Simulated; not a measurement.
# CS2: a trial structure relaxed, part 3 of 3

Where does this trial cell of CS2 go when cell and atoms are let free?

DFT PBE+D3(BJ), scalar-relativistic, plane waves, PAW.

**5. Spin check on a coarse mesh**

input.yaml reads:

```yaml
crystal:
  lattice:
    - [3.0742961525, 0.0, 0.0]
    - [0.0, 3.0742961525, 0.0]
    - [0.0, 0.0, 4.6160787068]
  atoms:
    - { symbol: C, position: [0.0, 0.0, 0.0], spin: 1.0 }
    - { symbol: S, position: [0.5, 0.5, 0.285747339] }
    - { symbol: S, position: [0.5, 0.5, 0.714252661] }
basis:
  ecutwfc: 420
kpoints:
  mp_grid: { grid: [6, 6, 4] }
hamiltonian:
  xc: pbe
  dispersion: d3bj
scf:
  occupations: { method: gaussian, width: 0.1 }
  lower_state_search: "off"
output:
  forces: true
  stress: true
  eigenvalues: true
  populations: true
magnetization:
  spin_polarized: true
```

Run with:

```
dft run input.yaml --threads 1 --pin off --max-ram 2560MiB --backend cpu --events-out ev --progress --plain --runs-dir out
```

Standard output, cut to the lines that bear on the results:

```text
[...]
SCF converged after 20 iterations
Magnetization: -0.0000 μB (8.0000 up, 8.0000 down)
Absolute magnetization: 0.0000 μB (∫|ρ↑−ρ↓|, with the PAW one-centre terms)
Spin contamination: 0.0000 ħ² per cell (⟨S²⟩ above its minimum at these occupations)
Per-site moments (μB) at R_I (Å): [(-3.4737497614174156e-6, 1.0488776277955334), (8.781656885565415e-7, 0.8159308957118044), (8.781656885665065e-7, 0.8159308957118044)]
[...]
  P = ⅓ Tr σ = 0.0408 GPa (0.408 kbar)
--- Band table (eV; the first three rows and the last of 60) ---
  k-point 0 ↑: bands = ["-9.5085", "-3.6102", "-3.0657", "4.0304", "4.6653", "4.6653", "8.8677", "9.2616", "9.2616", "9.7260", "9.7260", "13.0132", "13.2658"]
[...]
--- Löwdin populations: 3 sites ---
  site symbol       q [e]    m [muB]
     0      C      4.3530    -0.0000
     1      S      5.7264     0.0000
     2      S      5.7264     0.0000
  spilling = 0.012134 (of n_electrons = 16.000000)
```

Wall time 5.2 s (1 thread of Arm Neoverse V1, shared host); peak memory 0.29 GiB.

Site by site:

```tsv
atom	Löwdin electrons
C1	4.35
S2	5.73
S3	5.73
```

The Löwdin counts miss 0.19 of the 16 electrons, which the atomic orbitals do not span, so they are no charges.

The same cell is solved with trial moments on C. The largest site moment that stays is 0.00 μB and the cell's total 0.00 μB. The workflow keeps spin only above 0.25 μB on a site, so the next run goes without spin.

**6. Final relaxation**

The end of the coarse run is made exact in the group found at a tolerance of 0.06 Å and reduced to its primitive cell.

input.yaml reads:

```yaml
crystal:
  lattice:
    - [3.0742961525, 0.0, 0.0]
    - [0.0, 3.0742961525, 0.0]
    - [0.0, 0.0, 4.6160787068]
  atoms:
    - { symbol: C, position: [0.0, 0.0, 0.0] }
    - { symbol: S, position: [0.5, 0.5, 0.285747339] }
    - { symbol: S, position: [0.5, 0.5, 0.714252661] }
basis:
  ecutwfc: 420
kpoints:
  mp_grid: { grid: [16, 16, 10] }
hamiltonian:
  xc: pbe
  dispersion: d3bj
scf:
  occupations: { method: gaussian, width: 0.1 }
output:
  forces: true
  stress: true
  eigenvalues: true
  write_density: true
  write_potential: true
  elf: true
  volumetric_format: npy
relax:
  adjacent_minimum: "off"
  f_tol: 0.01
  max_steps: 80
  cell: { stress_tol: 0.05 }
```

Run with:

```
dft run input.yaml --threads 1 --pin off --max-ram 2560MiB --backend cpu --events-out ev --progress --plain --runs-dir out
```

Standard output, cut to the lines that bear on the results:

```text
Warning: RAYON_NUM_THREADS=1 ignored (pool sized by the plan → 1); use --threads N
[...]
[... 4 set-up lines as earlier in the session ...]
[...]
Crystal: 3 atoms, lattice volume = 43.628 Å³
Basis set: ecut = 420 eV, 839 PW (Γ), exchange–correlation on 48×48×64 points (8 copies of the dense FFT grid, shifted against one another)
[...]
WARN: dispersion: an atom stands within reach of a switch of its C6 between two reference coordination numbers of its element: through that C6 alone, e_disp changes by 0.025 eV or more while the distances to its neighbours run over a stretch of 0.05 Å that contains this geometry (sites [...]
  k-point 0: bands = ["-9.4776", "-3.5624", "-3.0224", "4.1755", "4.7604", "4.7604", "8.9979", "9.3707", "9.3707", "9.8362", "9.8362", "13.0817"]
[...]
--- Relaxed structure (3 steps of the walk, 3 accepted, 1 SCFs on fresh bases) ---
  F+E_penalty+E_count = -2049.61081885 eV   max|allowed force component| = 1.208e-3 eV/Å   (the final SCF, on the basis selected at the relaxed cell)
  cell:  # Å, volume = 43.3304 Å³
    - [3.064176469166926, 0.0, 0.0]
    - [0.0, 3.064176469166926, 0.0]
    - [0.0, 0.0, 4.614926864404429]
  atoms:
    - { symbol: C, position: [-8.972764083533217e-37, 0.0, 0.0] }
    - { symbol: S, position: [0.5, 0.5, 0.2860727129027539] }
    - { symbol: S, position: [0.5, 0.5, 0.7139272870972462] }
```

Wall time 38 s (1 thread of Arm Neoverse V1, shared host); peak memory 0.42 GiB.

Relaxation path:

```csv
step,E - E(step 1) (eV/cell),largest force component (eV/Å),pressure (GPa),volume (Å³)
1,0.0000,0.0575,-0.41,43.63
2,-0.0006,0.0092,-0.10,43.40
3,-0.0006,0.0012,0.00,43.33
4,-0.0005,0.0012,0.00,43.33
```

Step 1 is the start. Step 4 repeats the geometry before it on a plane-wave basis chosen anew for that cell, so its energy need not be comparable with the rows above.

|  | before | after | change |
| --- | --- | --- | --- |
| a (Å) | 3.074 | 3.064 | -0.3 % |
| b (Å) | 3.074 | 3.064 | -0.3 % |
| c (Å) | 4.616 | 4.615 | 0.0 % |
| volume (Å³/atom) | 14.54 | 14.44 | -0.7 % |
| shortest distance (Å) | 1.978 | 1.975 | -0.2 % |
| space group (0.01 Å) | P4/mmm | P4/mmm | same |

The run keeps the 16 symmetry operations of the start, so it could not have lowered the symmetry.

Density in a lattice plane of the grid's cell (edges 3.06 and 4.61 Å, at 0.500 of the third edge), which holds S.

Values in e/Å³, 12 rows by 8 columns:
```
0.10 0.13 0.25 0.44 0.54 0.44 0.25 0.13
0.12 0.21 0.57 1.01 1.03 1.01 0.57 0.21
0.14 0.29 0.88 1.02 0.27 1.02 0.88 0.29
0.13 0.27 0.82 0.99 0.34 0.99 0.82 0.27
0.10 0.19 0.55 1.06 1.22 1.06 0.55 0.19
0.08 0.15 0.41 0.86 1.13 0.86 0.41 0.15
0.10 0.19 0.55 1.06 1.22 1.06 0.55 0.19
0.13 0.27 0.82 0.99 0.34 0.99 0.82 0.27
0.14 0.29 0.88 1.02 0.27 1.02 0.88 0.29
0.12 0.21 0.57 1.01 1.03 1.01 0.57 0.21
0.10 0.13 0.25 0.44 0.54 0.44 0.25 0.13
0.09 0.11 0.15 0.22 0.26 0.22 0.15 0.11
```
Columns run along the first of these edges and rows up along the second, over one cell in 8 and 12 even steps from the bottom left corner. Atoms in the plane (fractional): S at (0.50, 0.29), S at (0.50, 0.71).

ELF in the same plane.

Ten even steps from ' ' (0.01) to '@' (0.88):
```
      ..::----======----::..    
    ..--++**##########**++--..  
  ..--**%%@@@@%%%%%%@@@@%%**--..
....++%%@@@@%%++==++%%@@@@%%++..
..::**@@@@@@**..  ..**@@@@@@**::
..::**@@@@@@==      ==@@@@@@**::
..::++%%@@%%++::..::++%%@@%%++::
  ..==##%%%%##**++**##%%%%##==..
  ..::++**##%%%%%%%%%%##**++::..
    ::==**##%%%%%%%%%%##**==::  
  ..::++**##%%%%%%%%%%##**++::..
  ..==##%%%%##**++**##%%%%##==..
..::++%%@@%%++::..::++%%@@%%++::
..::**@@@@@@==      ==@@@@@@**::
..::**@@@@@@**..  ..**@@@@@@**::
....++%%@@@@%%++==++%%@@@@%%++..
  ..--**%%@@@@%%%%%%@@@@%%**--..
    ..--++**##########**++--..  
      ..::----======----::..    
        ..................      
```
Columns run along the first of these edges and rows up along the second, over one cell in 16 and 20 even steps from the bottom left corner. Atoms in the plane (fractional): S at (0.50, 0.29), S at (0.50, 0.71).

Both are smooth fields of the valence electrons: close to the nuclei they are not physical.

The highest ELF values outside the cores: 0.89 in the shell around S, 0.8 Å from S; 0.84 in the shell around C, 0.6 Å from C; 0.78 on the S–S line, 1.0 Å from S.

**7. Outcome**

This closing draws on all 3 parts. Changes of volume or cell count from the first structure of part 1.

| quantity | value |
| --- | --- |
| symmetry at the end (tolerance 0.05 Å) | space group P4/mmm (No. 123) |
| conventional cell | a = 3.064 Å, b = 3.064 Å, c = 4.615 Å, α = 90.00°, β = 90.00°, γ = 90.00° |
| volume | 14.44 Å³/atom |
| energy over the elements | +2.00 eV/atom |
| gap on the mesh | none (metal) |

The space group P4/mmm (No. 123) is kept, and the volume per atom shrinks by 20.8 % from the first guess. With a positive formation energy it can't be a ground state. No finished test with a distortion of lower symmetry is shown, so the end may be a saddle point. The log warns that the dispersion term switches its coefficients with the atoms' coordination near these geometries, so kinks or extra dips may come from it and not from the bonding. A spin-polarised run here lost its starting moments, which speaks against magnetism, though one start doesn't rule it out. Other magnetic orders were not searched.
